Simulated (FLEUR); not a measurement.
# ScF3 under changes of volume

One of the cells (16.150 Å³/atom); the others are scaled copies at fixed shape and fractional positions:

```
CELL_PARAMETERS angstrom
4.01245 0.00000 0.00000
0.00000 4.01245 0.00000
0.00000 0.00000 4.01245
ATOMIC_POSITIONS crystal
Sc 0.00000 0.00000 0.00000
F 0.00000 0.00000 0.50000
F 0.00000 0.50000 0.00000
F 0.50000 0.00000 0.00000
```

```yaml
Program: FLEUR MaX-R8.1 (later development tree)
Functional: LDA
Potentials_or_basis: all-electron
Basis: FLAPW
Kmax: 4.73 1/bohr
k_mesh: 7 × 7 × 7
Occupations: fermi-dirac, width 0.05 eV
Spin: no spin polarisation
```

```csv
volume (Å³/atom),energy over the lowest point (meV/atom),gap on the mesh (eV)
15.181,4.49,6.54
15.504,0.00,6.44
16.150,?,?
16.796,23.37,6.03
17.119,37.91,5.93
```

Problem. What does the run at 16.150 Å³/atom give?

Solution. Energy over the lowest point 4.37 meV/atom; gap on the mesh 6.23 eV.

Worked out: A Birch-Murnaghan fit of order 2 (a polynomial in V^(-2/3)) to the other rows has its minimum at 15.66 Å³/atom with B0 = V·E''(V) = 106 GPa. It gives 4.15 meV/atom at 16.150 Å³/atom, against the run's 4.37. A straight line through the other rows of the gap, of slope -5.09 eV per unit of ln V, gives 6.23 eV, against the run's 6.23.

Energies are extrapolated to zero smearing.

Caveats: the plane-wave cutoff is short for the semicore states, which can make moduli rough; an odd mesh through Γ misses points on the zone boundary, where band edges often lie.

Run times: 5 timed runs behind this (LDA equation of state; inputs of 4 atoms) took 1.9 to 2.2 min of wall time each (median 2 min), on one thread of Arm Neoverse N1. Launch command: `inpgen -f crystal.txt -profile fastHighL; fleur_MPI`. The hosts were shared, so the times are rough.
